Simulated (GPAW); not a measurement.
Si2Ru:

```
Ru Si
1.0
     0.00000    2.84129    2.84129
     2.84129    0.00000    2.84129
     2.84129    2.84129    0.00000
Ru Si
1 2
Direct
  0.00000 0.00000 0.00000
  0.75000 0.75000 0.75000
  0.25000 0.25000 0.25000
```

The cell comes from a database or a generator and needn't be the stable form of this composition.

```yaml
Program: GPAW 26.7.0
Task: single point
Functional: PBE
Potentials_or_basis: GPAW PAW data sets (gpaw-data 1.2.1)
Cutoff: 600 eV
Basis: pw
k_mesh: 8 × 8 × 8
Occupations: fermi-dirac, width 0.05 eV
Spin: no spin polarisation
```

On this cell: pressure 0.1 GPa; largest force zero by symmetry; band gap on the k mesh none (metal or under the smearing width).

The same run follows on a disturbed copy (atoms moved at random, drawn with an rms of 0.05 Å):

```
Ru Si
1.0
     0.00000    2.84129    2.84129
     2.84129    0.00000    2.84129
     2.84129    2.84129    0.00000
Ru Si
1 2
Cartesian
  -0.0352 0.0275 -0.0248
  4.2727 4.2489 4.2666
  1.4245 1.4844 1.4215
```

Task: What does the disturbed cell give?

Result: The energy (extrapolated to zero smearing) moves by +7.2 meV/atom; pressure 0.5 GPa; largest force 0.372 eV/Å; band gap on the k mesh none (metal or under the smearing width).

Forces on the atoms (eV/Å):
```
Ru   0.329 -0.012  0.173
Si  -0.189  0.282 -0.099
Si  -0.140 -0.269 -0.074
```

Stress tensor (GPa, compression positive):
```
 0.56  0.11 -2.76
 0.11  0.46  0.25
-2.76  0.25  0.59
```

Of two timed runs behind this (PBE single point; inputs of 3 atoms), the shorter needed 18 s of wall time and the longer 2.3 min, on one thread of Intel Xeon at 2.6 GHz (Ice Lake). The hosts were shared, so the times are rough.
